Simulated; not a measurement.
## TaB2Mo under changes of volume

One of the cells (10.779 Å³/atom); the others are scaled copies at fixed shape and fractional positions:

```
Ta Mo B
1.0
     3.12205    0.00000    0.00000
     0.00000    1.61160    4.28445
     0.00000   -1.61160    4.28445
Ta Mo B
1 1 2
Direct
  0.00000 0.14600 0.14600
  0.50000 0.85565 0.85565
  0.00000 0.43972 0.43972
  0.50000 0.55863 0.55863
```

The cell comes from a database or a generator and needn't be the stable form of this composition.

| Item | Value |
| --- | --- |
| Program | unnamed code |
| Functional | r2SCAN |
| Potentials or basis | built-in PAW |
| Cutoff | 500 eV (not typed: the program's choice for these potentials) |
| k mesh | 9 × 9 × 9 |
| Occupations | fermi-dirac, width 0.05 eV |
| Spin | no spin polarisation |

| volume (Å³/atom) | energy over the lowest point (meV/atom) | pressure (GPa) | largest force (eV/Å) |
| --- | --- | --- | --- |
| 10.132 | ? | ? | ? |
| 10.347 | 15.95 | 13.1 | 0.149 |
| 10.563 | 3.35 | 5.8 | 0.080 |
| 10.779 | 0.00 | -0.7 | 0.028 |
| 10.994 | 5.00 | -6.6 | 0.047 |
| 11.210 | 17.54 | -11.9 | 0.103 |
| 11.425 | 36.89 | -16.7 | 0.155 |

Task: What does the run at 10.132 Å³/atom give?

Result: Energy over the lowest point 38.80 meV/atom; pressure 21.1 GPa; largest force 0.226 eV/Å.

Worked out: A Birch-Murnaghan fit of order 3 (a polynomial in V^(-2/3)) to the other rows has its minimum at 10.75 Å³/atom with B0 = V·E''(V) = 312 GPa and B' = 4.0 at fixed shape and positions, which overstates the stiffness. It gives 38.64 meV/atom at 10.132 Å³/atom, against the run's 38.80, and -dE/dV = 20.9 GPa, against 21.1.

Energies are extrapolated to zero smearing.

Caveats: the PAW data sets come from PBE, with cores solved anew for the run's functional, which leaves a small shift of forces and pressure.

Run times: 7 timed runs behind this (r2SCAN single point; inputs of 4 atoms) needed 24 to 37 s of wall time each (median 24 s), on 2 threads of AMD EPYC (Zen 3). Launch command: `dft run input.yaml --threads 2 --pin off --max-ram 5632MiB --backend cpu --events-out ev --progress --plain --runs-dir out`. The hosts were shared, so the times are rough. The program was a development build.
